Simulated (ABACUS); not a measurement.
MoRh: equation of state with PBEsol

MoRh:

```
Rh Mo
1.0
     2.79543    0.00000    0.00000
    -1.39772    2.42092    0.00000
     0.00000    0.00000    4.43737
Rh Mo
1 1
Cartesian
  0.0000 1.6139 0.0000
  0.0000 0.0000 2.2187
```

The cell comes from a database or a generator and needn't be the stable form of this composition.

```json
{
 "Program": "ABACUS 3.10.1",
 "Task": "equation of state",
 "Functional": "PBEsol",
 "Potentials or basis": "PseudoDojo NC SR 0.4.1 PBEsol standard",
 "Cutoff": "1211 eV",
 "Density cutoff": "4844 eV",
 "Basis": "plane waves",
 "k mesh": "11 × 11 × 6",
 "Occupations": "fermi-dirac, width 0.05 eV",
 "Spin": "no spin polarisation"
}
```

```
Equilibrium volume                        : 14.32 Å³/atom
Bulk modulus at fixed shape and positions : 290 GPa
Pressure derivative of the bulk modulus   : 4.7
```

Energy against volume, from the lowest point:
```tsv
volume (Å³/atom)	energy (meV/atom)
14.114	2.36
14.414	0.00
14.715	8.65
15.015	27.10
15.315	54.23
15.616	89.06
15.916	130.72
```

All runs of the series together: 2.3 min on 4 threads of AMD EPYC 7R43 64-Core Processor (Zen 3), with other jobs on the host.

Caveat: the cell was scaled at fixed shape and fractional positions, which overstates the stiffness of a crystal with free parameters, most of all of layers and chains.
